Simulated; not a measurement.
**SrC2: stress in a strained cell**

Aim: deform SrC2 (equal xx and yy strain of -2 %) and compute stress, forces and field gradients with LAPW, PAW and all-electron datasets made for the crystal.

Program: an electronic-structure code. Level of theory: DFT PBEsol, scalar-relativistic. These are calculated values, not measurements.

## (1) The starting structure

It takes space group I4/mmm (No. 139, tetragonal). Conventional cell: a = 4.114 Å, b = 4.114 Å, c = 6.766 Å, α = 90.00°, β = 90.00°, γ = 90.00°. Around Sr (site symmetry 4/mmm) lie 10 C at 2.79 to 2.97 Å. Around C (site symmetry 4mm) lie 1 C at 1.19 Å.

Coordinates:

```xyz
3
Lattice="-2.0572 2.0572 3.3830 2.0572 -2.0572 3.3830 2.0572 2.0572 -3.3830" Properties=species:S:1:pos:R:3 pbc="T T T"
Sr    0.0000    0.0000    0.0000
C     0.0000    0.0000    2.7876
C     0.0000    0.0000    3.9784
```

Atoms are numbered in the order of the input: Sr1, C2, C3.

## (2) The deformed structure

Space group I4/mmm before, I4/mmm after.

## (3) All-electron LAPW

Contents of input.yaml:

```yaml
crystal:
  lattice:
    - [-2.016007, 2.016007, 3.383]
    - [2.016007, -2.016007, 3.383]
    - [2.016007, 2.016007, -3.383]
  atoms:
    - { symbol: Sr, position: [0.0, 0.0, 0.0] }
    - { symbol: C, position: [0.412, 0.412, 0.0] }
    - { symbol: C, position: [0.588, 0.588, 0.0] }
kpoints:
  mp_grid: { grid: [14, 14, 14] }
  band_path:
    path:
      - [0.0, 0.0, 0.0]
      - [0.0, 0.0, 0.5]
      - [0.25, 0.25, 0.25]
      - [0.0, 0.5, 0.0]
      - [0.0, 0.0, 0.0]
      - [0.5, 0.5, -0.5]
      - [0.3387810107, 0.6612189893, -0.3387810107]
      - [-0.3387810107, 0.3387810107, 0.3387810107]
      - [0.0, 0.0, 0.0]
    npoints: 5
scf:
  occupations: { method: fermi_dirac, width: 0.03 }
hamiltonian:
  xc: pbesol
  pseudopotentials: { kind: all_electron, lapw: { basis_error: 0.0005 } }
output:
  forces: true
  stress: true
  eigenvalues: true
```

On the command line:

```bash
> dft run input.yaml --threads 1 --pin off --max-ram 4096MiB --backend cpu --events-out ev --progress --plain --runs-dir out
```

The log of the run, cut to the lines that bear on the results:

```text
LAPW: plane waves up to 14.699 Å⁻¹, error target 5.0e-4 eV per atom; small_component_spin mean_spin; C in spheres of 0.595 Å, 6 of its electrons in bands, Dirac shells []; Sr in spheres of 0.830 Å, 28 of its electrons in bands, Dirac shells []
[...]
Pseudopotentials: kind: all_electron
Pseudopotential: Sr, LAPW, valence charge 28, Koelling and Harmon's equation, gaussian nucleus
Pseudopotential: C, LAPW, valence charge 6, Koelling and Harmon's equation, gaussian nucleus
Functional definition: PBEsol
[...]
Crystal: 3 atoms, lattice volume = 54.998 Å³
Basis set: ecut = 823.2232521905152 eV, 2959 PW (Γ), FFT grids on a1+a3, a2+a3, a3, exchange–correlation at level 2
Bands: 24, of which v1, the nominal top of the filled ones, is band 20 counted from 1 (19 counted from 0)
Symmetry: 16 space group operations
Space group: I4/mmm (ITA 139), of the structure as read, at distance tolerance 3.8e-5 Å
k-points: 244 of 2744
[...]
SCF iter   1: F=—  HF=-88535.639349 eV  |F-HF|=—  |Δ(HF+E_count)|=         —  Δρ=1.18e-1  dr2=1.01e1  ethr=2.49e-2  ⟨swp⟩=2.0  Hψ=37682  notcnv=0
[...]
the basis was enlarged: its passes take 136.3 KiB over the memory plan, 1 of 1 planned eigensolver slots
[...]
SCF iter   8: F=-88531.860380 eV  HF=-88531.860380 eV  |F-HF|=4.22e-10  |Δ(HF+E_count)|=   4.86e-8  Δρ=1.25e-6  dr2=1.03e-9  ethr=7.35e-10  ⟨swp⟩=3.0  Hψ=16112  notcnv=0
[...]
NSCF: frozen V_eff on 41 k-points
SCF converged after 8 iterations
Free energy (F): -88531.860380 eV
[...]
E sigma→0 (E₀):  -88531.860380 eV
Fermi energy:    6.784843 eV
[...]
--- Forces (eV/Å), atoms counted from 1 ---
  atom   1  Sr    -0.00000000    -0.00000000     0.00000000
  atom   2  C      0.00000000     0.00000000    -6.49991689
  atom   3  C      0.00000000     0.00000000     6.49991689
[...]
--- Stress (GPa, compression-positive) ---
        0.090385       0.000000       0.000000
        0.000000       0.090385      -0.000000
        0.000000      -0.000000      20.488948
  P = ⅓ Tr σ = 6.8899 GPa (68.899 kbar)
--- Band table (eV; the first three rows and the last of 244) ---
  k-point 0: bands = ["-319.2498", "-255.1399", "-255.0719", "-241.8554", "-241.8554", "-241.8416", "-114.0591", "-114.0558", "-114.0491", "-114.0491", "-114.0412", "-27.0971", "-9.1046", "-9.1046", "-8.9939", "-6.8462", "3.6469", "3.8767", "4.7820", "4.7820", "9.6440", "9.6440", [...]
[...]
```

Run time: 7.2 min. Hardware: 1 thread of Arm Neoverse V1, shared host; peak memory 3.1 GiB.

Result: pressure 6.89 GPa; gap 1.65 eV, indirect from Γ–M to X; largest force 6.500 eV/Å.

## (4) Frozen-core PAW

Contents of input.yaml:

```yaml
crystal:
  lattice:
    - [-2.016007, 2.016007, 3.383]
    - [2.016007, -2.016007, 3.383]
    - [2.016007, 2.016007, -3.383]
  atoms:
    - { symbol: Sr, position: [0.0, 0.0, 0.0] }
    - { symbol: C, position: [0.412, 0.412, 0.0] }
    - { symbol: C, position: [0.588, 0.588, 0.0] }
kpoints:
  mp_grid: { grid: [14, 14, 14] }
scf:
  occupations: { method: fermi_dirac, width: 0.03 }
hamiltonian:
  xc: pbesol
  pseudopotentials: { kind: paw }
output:
  forces: true
  stress: true
  eigenvalues: true
  efg: { contact_densities: true }
```

On the command line:

```bash
> dft run input.yaml --threads 1 --pin off --max-ram 4096MiB --backend cpu --events-out ev --progress --plain --runs-dir out
```

The log of the run, cut to the lines that bear on the results:

```text
Sr: output.efg is read without spin–orbit coupling, which moves field gradients at and beside such atoms by some per cent and up to a factor of two; PAW files take it under magnetization.noncollinear and magnetization.spin_orbit
[...]
Pseudopotentials: kind: paw
Pseudopotential: Sr, paw, valence charge 10, recommended cutoff 420 eV (normal)
Pseudopotential: C, paw, valence charge 4, recommended cutoff 420 eV (normal)
Functional definition: PBEsol
[...]
Crystal: 3 atoms, lattice volume = 54.998 Å³
Basis set: ecut = 420 eV, 1063 PW (Γ), exchange–correlation on 60×60×60 points (8 copies of the dense FFT grid, shifted against one another)
Bands: 13, of which v1, the nominal top of the filled ones, is band 9 counted from 1 (8 counted from 0)
Symmetry: 16 space group operations
Space group: I4/mmm (ITA 139), of the structure as read, at distance tolerance 3.8e-5 Å
k-points: 244 of 2744
[...]
--- Stress (GPa, compression-positive) ---
        0.077865      -0.000000       0.000000
       -0.000000       0.077865       0.000000
        0.000000      -0.000000      20.581958
  P = ⅓ Tr σ = 6.9126 GPa (69.126 kbar)
--- PAW observables at the nuclei: V_zz in 10²¹ V/m², potentials from the cell's mean, atoms counted from 1 ---
  atom   1  Sr V_zz =    -5.360783   η = 0.0000   by run symmetry: allowed
            electrostatic potential = -5507.217703 V   contact ρ = 400381.669102 e/Å³
  atom   2  C  V_zz =    -7.103910   η = 0.0000   by run symmetry: allowed
            electrostatic potential = -415.417944 V   contact ρ = 863.688863 e/Å³
  atom   3  C  V_zz =    -7.103910   η = 0.0000   by run symmetry: allowed
            electrostatic potential = -415.417944 V   contact ρ = 863.688863 e/Å³
--- Band table (eV; the first three rows and the last of 244) ---
  k-point 0: bands = ["-28.0603", "-10.0677", "-10.0677", "-9.9568", "-7.8067", "2.6862", "2.9150", "3.8180", "3.8180", "8.6812", "8.6812", "9.4269", "10.5230"]
[...]
```

Wall time 10 s (1 thread of Arm Neoverse V1, shared host); peak memory 0.45 GiB.

Read from it: pressure 6.91 GPa; gap on the k mesh 1.65 eV; largest force 6.526 eV/Å; Vzz Sr1 -5.36 (η = 0.00), C2 -7.10 (η = 0.00) (10²¹ V/m²).

## (5) Datasets made for this crystal

Edit input.yaml of step 4 so:

```diff
@@ -15,3 +15,3 @@
   xc: pbesol
-  pseudopotentials: { kind: paw }
+  pseudopotentials: { kind: all_electron, datasets: crystal }
 output:
```

On the command line:

```bash
> dft run input.yaml --threads 1 --pin off --max-ram 4096MiB --backend cpu --events-out ev --progress --plain --runs-dir out
```

The log of the run, cut to the lines that bear on the results:

```text
[...]
band count auto-derived: 14 (N_el = 18.0; filled up to band 9; 13 by the electrons, moments and atoms)
Sr: output.efg is read without spin–orbit coupling, which moves field gradients at and beside such atoms by some per cent and up to a factor of two; PAW files take it under magnetization.noncollinear and magnetization.spin_orbit
[...]
Pseudopotentials: kind: all_electron
Pseudopotential: Sr, paw, valence charge 10, recommended cutoff 820 eV (normal), Koelling and Harmon's equation, gaussian nucleus
Pseudopotential: C, paw, valence charge 4, recommended cutoff 820 eV (normal), Koelling and Harmon's equation, gaussian nucleus
Functional definition: PBEsol
[...]
Crystal: 3 atoms, lattice volume = 54.998 Å³
Basis set: ecut = 820 eV, 2951 PW (Γ), exchange–correlation on 90×90×90 points (8 copies of the dense FFT grid, shifted against one another)
[...]
  atom   3  C     -0.00000000    -0.00000000     6.50040342
[...]
--- Stress (GPa, compression-positive) ---
        0.088607      -0.000000       0.000000
       -0.000000       0.088607      -0.000000
        0.000000       0.000000      20.489986
  P = ⅓ Tr σ = 6.8891 GPa (68.891 kbar)
--- PAW observables at the nuclei: V_zz in 10²¹ V/m², potentials from the cell's mean, atoms counted from 1 ---
  atom   1  Sr V_zz =    -5.242608   η = 0.0000   by run symmetry: allowed
            electrostatic potential = -5505.314882 V   contact ρ = 400447.959822 e/Å³
  atom   2  C  V_zz =    -7.285756   η = 0.0000   by run symmetry: allowed
            electrostatic potential = -414.544822 V   contact ρ = 863.823596 e/Å³
  atom   3  C  V_zz =    -7.285756   η = 0.0000   by run symmetry: allowed
            electrostatic potential = -414.544822 V   contact ρ = 863.823596 e/Å³
--- Band table (eV; the first three rows and the last of 244) ---
  k-point 0: bands = ["-27.0970", "-9.1046", "-9.1046", "-8.9939", "-6.8464", "3.6469", "3.8767", "4.7819", "4.7819", "9.6440", "9.6440", "10.3896"]
[...]
```

Run time: 93 s. Hardware: 1 thread of Arm Neoverse V1, shared host; peak memory 1.9 GiB.

Result: pressure 6.89 GPa; gap on the k mesh 1.65 eV; largest force 6.500 eV/Å; Vzz Sr1 -5.24 (η = 0.00), C2 -7.29 (η = 0.00) (10²¹ V/m²).

## (6) Side by side

Stress (GPa, compression positive):

```tsv
method	xx	yy	zz	yz	xz	xy
LAPW	0.09	0.09	20.49	0.00	0.00	0.00
PAW	0.08	0.08	20.58	0.00	0.00	0.00
crystal datasets	0.09	0.09	20.49	0.00	0.00	0.00
```

Forces (eV/Å):

```tsv
atom	LAPW x	LAPW y	LAPW z	PAW x	PAW y	PAW z	crystal datasets x	crystal datasets y	crystal datasets z
Sr1	0.000	0.000	0.000	0.000	0.000	0.000	0.000	0.000	0.000
C2	0.000	0.000	-6.500	0.000	0.000	-6.526	0.000	0.000	-6.500
C3	0.000	0.000	6.500	0.000	0.000	6.526	0.000	0.000	6.500
```

| method | pressure (GPa) | gap on the k mesh (eV) | largest force (eV/Å) | Vzz Sr1 (10²¹ V/m²) | Vzz C2 (10²¹ V/m²) | SCF cycles, by the record's count |
| --- | --- | --- | --- | --- | --- | --- |
| LAPW | 6.89 | 1.65 | 6.500 | – | – | 8 |
| PAW | 6.91 | 1.65 | 6.526 | -5.36 | -7.10 | 6 |
| crystal datasets | 6.89 | 1.65 | 6.500 | -5.24 | -7.29 | 8 |

## (7) Summary of results

| quantity | value |
| --- | --- |
| pressure | LAPW 6.89, PAW 6.91, crystal datasets 6.89 GPa |
| largest shear or deviatoric stress (LAPW) | 13.60 GPa |

What this shows: The largest part of the stress beyond the pressure is 13.60 GPa in size, in the zz component; the atoms are carried along and not relaxed. No run of the undeformed cell stands beside it, so pressure and stress hold what the given cell had before the change, as far as its symmetry allows. PAW: stress within 0.10 GPa of LAPW, forces within 27 meV/Å. Crystal datasets: stress within 0.01 GPa of LAPW, forces within 1 meV/Å.
